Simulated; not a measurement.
# FH4InOSSi: a spread of methods and bases, part 2 of 2

Gaussian basis; the settings change from run to run.

## (9) wB97/def2-mTZVP

Options: coordinates scaled by 1.25, density fitting with def2-universal-jkfit.

in.yaml

```yaml
crystal:
  periodic: [false, false, false]
  atoms:
    - {symbol: F, position_ang: [-1.352999, 2.567608, -0.564047]}
    - {symbol: In, position_ang: [-0.349011, 1.141316, 1.127198]}
    - {symbol: S, position_ang: [-0.251557, 2.000905, 3.922334]}
    - {symbol: O, position_ang: [0.502357, -0.957817, 0.213944]}
    - {symbol: Si, position_ang: [0.591584, -1.833339, -1.633306]}
    - {symbol: H, position_ang: [-1.023492, 3.448824, 3.554019]}
    - {symbol: H, position_ang: [1.600410, -0.810816, -2.817308]}
    - {symbol: H, position_ang: [-1.107843, -2.057019, -2.359246]}
    - {symbol: H, position_ang: [1.390539, -3.499688, -1.443575]}
basis:
  gaussian: {orbitals: def2-mTZVP, fitting: {mean_field: def2-universal-jkfit}}
hamiltonian: {xc: {name: wB97}}
output: {forces: true}
```

Started as:

```console
$ dft run in.yaml --threads 4 --pin off --events-out ev --progress --plain --max-ram 10444MiB
```

What it wrote:

```text
Functional definition: wB97
  name "wB97"
  cite "Chai & Head-Gordon, J. Chem. Phys. 128, 084106 (2008) doi:10.1063/1.2834918"
  cite "Becke, J. Chem. Phys. 107, 8554 (1997) doi:10.1063/1.475007"
  parameter omega = 0.4/bohr
  parameter cx1 = 1.13116
  parameter cx2 = -2.74915
  parameter cx3 = 12.0900
  parameter cx4 = -5.71642
  parameter css1 = -2.55352
  parameter css2 = 11.8926
  parameter css3 = -26.9452
  parameter css4 = 17.0927
  parameter cos1 = 3.99051
  parameter cos2 = -17.0066
  parameter cos3 = 1.07292
  parameter cos4 = 8.88211
  # The coefficients of nought are those of the uniform gas.
  exchange = spin_sum(e_x_unif_sr(omega)*poly(b97_u_x, 1, cx1, cx2, cx3, cx4)) + exact_x_lr(omega)
  correlation = spin_sum(e_c_pw_same_spin*poly(b97_u_same, 1, css1, css2, css3, css4))
      + integral(e_c_pw_opposite_spin*poly(b97_u_opposite, 1, cos1, cos2, cos3, cos4))
700 factors; integrals over basis functions are off by at most 1.6e0 eV
700 factors; integrals over basis functions are off by at most 4.2e-4 eV
mean field evaluation 1: about -28700.7337 eV, gradient 7.6e1 eV
mean field evaluation 2: about -28644.8066 eV, gradient 1.7e2 eV
mean field evaluation 4: about -28711.6612 eV, gradient 1.8e1 eV
mean field evaluation 8: about -28712.2032 eV, gradient 1.4e-1 eV
mean field evaluation 16: about -28712.1984 eV, gradient 2.3e-4 eV
mean field -28712.19837397 eV, -1055.1538284163 hartree, gradient 3.2e-5 eV, S^2 0.000000; 0 other end points of the search recorded, 0 dependent functions left out
the calculation of the forces begins
reference -28712.19835560 eV, -1055.1538277413 hartree; 36, 36 occupied and 99, 99 virtual orbitals, 700 factors
Total energy: -28712.19835560 eV, -1055.1538277413 hartree
Atom 0 at    -1.352999     2.567608    -0.564047 Å, force     1.425852    -1.989750     2.496390 eV/Å
Atom 1 at    -0.349011     1.141316     1.127198 Å, force    -0.170561    -0.258158    -1.618056 eV/Å
Atom 2 at    -0.251557     2.000905     3.922334 Å, force    -2.025034     2.826831    -3.526748 eV/Å
Atom 3 at     0.502357    -0.957817     0.213944 Å, force    -0.727557     0.581524    -2.451702 eV/Å
Atom 4 at     0.591584    -1.833339    -1.633306 Å, force    -0.257335     0.781155     0.665051 eV/Å
Atom 5 at    -1.023492     3.448824     3.554019 Å, force     1.951016    -3.685752     0.861610 eV/Å
Atom 6 at     1.600410    -0.810816    -2.817308 Å, force    -1.877216    -1.894753     2.297657 eV/Å
Atom 7 at    -1.107843    -2.057019    -2.359246 Å, force     3.183331     0.432828     1.440470 eV/Å
Atom 8 at     1.390539    -3.499688    -1.443575 Å, force    -1.502496     3.206075    -0.164673 eV/Å
Dipole moment:     0.158571    -0.152436     0.461886 e Å
```

It took 6.5 s on 4 threads of Arm Neoverse N1, shared host.

Largest force 4.953 eV/Å, dipole 2.46 D.

## (10) B3LYP/x2c-TZVPPall

This run has D3(BJ) with three-body dispersion.

in.yaml

```yaml
crystal:
  periodic: [false, false, false]
  atoms:
    - {symbol: F, position_ang: [-1.082399, 2.054087, -0.451238]}
    - {symbol: In, position_ang: [-0.279209, 0.913053, 0.901758]}
    - {symbol: S, position_ang: [-0.201246, 1.600724, 3.137867]}
    - {symbol: O, position_ang: [0.401885, -0.766254, 0.171155]}
    - {symbol: Si, position_ang: [0.473267, -1.466671, -1.306645]}
    - {symbol: H, position_ang: [-0.818794, 2.759059, 2.843215]}
    - {symbol: H, position_ang: [1.280328, -0.648653, -2.253846]}
    - {symbol: H, position_ang: [-0.886274, -1.645615, -1.887397]}
    - {symbol: H, position_ang: [1.112431, -2.799750, -1.154860]}
basis:
  gaussian: {orbitals: x2c-TZVPPall}
hamiltonian: {xc: {name: B3LYP}, dispersion: d3bjatm}
```

Same command.

What it wrote:

```text
Functional definition: B3LYP
  name "B3LYP"
  cite "Stephens, Devlin, Chabalowski & Frisch, J. Phys. Chem. 98, 11623 (1994) doi:10.1021/j100096a001"
  cite "Becke, Phys. Rev. A 38, 3098 (1988) doi:10.1103/PhysRevA.38.3098"
  cite "Lee, Yang & Parr, Phys. Rev. B 37, 785 (1988) doi:10.1103/PhysRevB.37.785"
  cite "Vosko, Wilk & Nusair, Can. J. Phys. 58, 1200 (1980) doi:10.1139/p80-159"
  parameter a0 = 0.2
  parameter ax = 0.72
  parameter ac = 0.81
  exchange = (1 - a0 - ax)*slater_x + ax*b88_x + a0*exact_x
  correlation = (1 - ac)*vwn_rpa_c + ac*lyp_c
1804 factors; their error is unknown
mean field evaluation 1: about -183622.7003 eV, gradient 7.7e1 eV
mean field evaluation 2: about -183568.0278 eV, gradient 1.8e2 eV
mean field evaluation 4: about -183631.9750 eV, gradient 1.8e1 eV
mean field evaluation 8: about -183632.5138 eV, gradient 6.2e-2 eV
mean field evaluation 16: about -183632.8545 eV, gradient 2.6e-5 eV
mean field -183632.85451781 eV, -6748.3829327101 hartree, gradient 2.6e-5 eV, S^2 0.000000; 0 other end points of the search recorded, 0 dependent functions left out
reference -183632.85481650 eV, -6748.3829436870 hartree; 50, 50 occupied and 212, 212 virtual orbitals, 1804 factors
Total energy: -183633.21981014 eV, -6748.3963569556 hartree
Relativity: scalar
```

Run time: 8 s. Hardware: 4 threads of Arm Neoverse N1, shared host; peak memory 0.84 GiB.

## (11) All runs side by side

```tsv
level	charge	multiplicity	geometry	functions	energy (eV)	time
wB97M-V/def2-TZVPP	0	1	relaxed	252	-28718.046	17 s
RPBE/def2-TZVP	0	1	shaken	210	-28721.839	3.1 s
PBEsol/def2-mTZVPP	1	2	relaxed	158	-28645.247	26 s
rPW86-PBE/def2-mTZVPP	0	1	relaxed, point charge	158	-28752.837	7 s
BHLYP/def2-mTZVP	-1	2	relaxed	135	-28717.388	23 s
RPBE/x2c-TZVPPall	0	1	relaxed	262	-183625.572	6.5 s
revPBE0/def2-mTZVPP	0	1	shaken	158	-28715.756	5.5 s
wB97/def2-mTZVP	0	1	scaled	135	-28712.198	6.5 s
B3LYP/x2c-TZVPPall	0	1	relaxed	262	-183633.220	8 s
```

## (12) What came out

This closing draws on all 2 parts.

| quantity | value |
| --- | --- |
| runs | 9 |
| quickest | RPBE/def2-TZVP, 3.1 s |
| slowest | PBEsol/def2-mTZVPP, 26 s |
| spread of total energies, same state and geometry | 154915.2 eV |

What this shows: PBEsol/def2-mTZVPP took 9 times as long as RPBE/def2-TZVP. The jobs differ in tasks and options as well as level. Total energies at one charge and spin differ by 154915 eV between levels, so only differences within one level mean anything. Some of these runs are scalar-relativistic and others not, which shifts the totals of all-electron atoms past neon by eV; core potentials, where a basis has them, take the core out of the total altogether. At the PBE0-D4/def2-TZVP geometry and in the same state, runs without warnings or point charges leave forces up to 0.87 eV/Å (RPBE/x2c-TZVPPall), against 5.8 eV/Å where the atoms were moved.
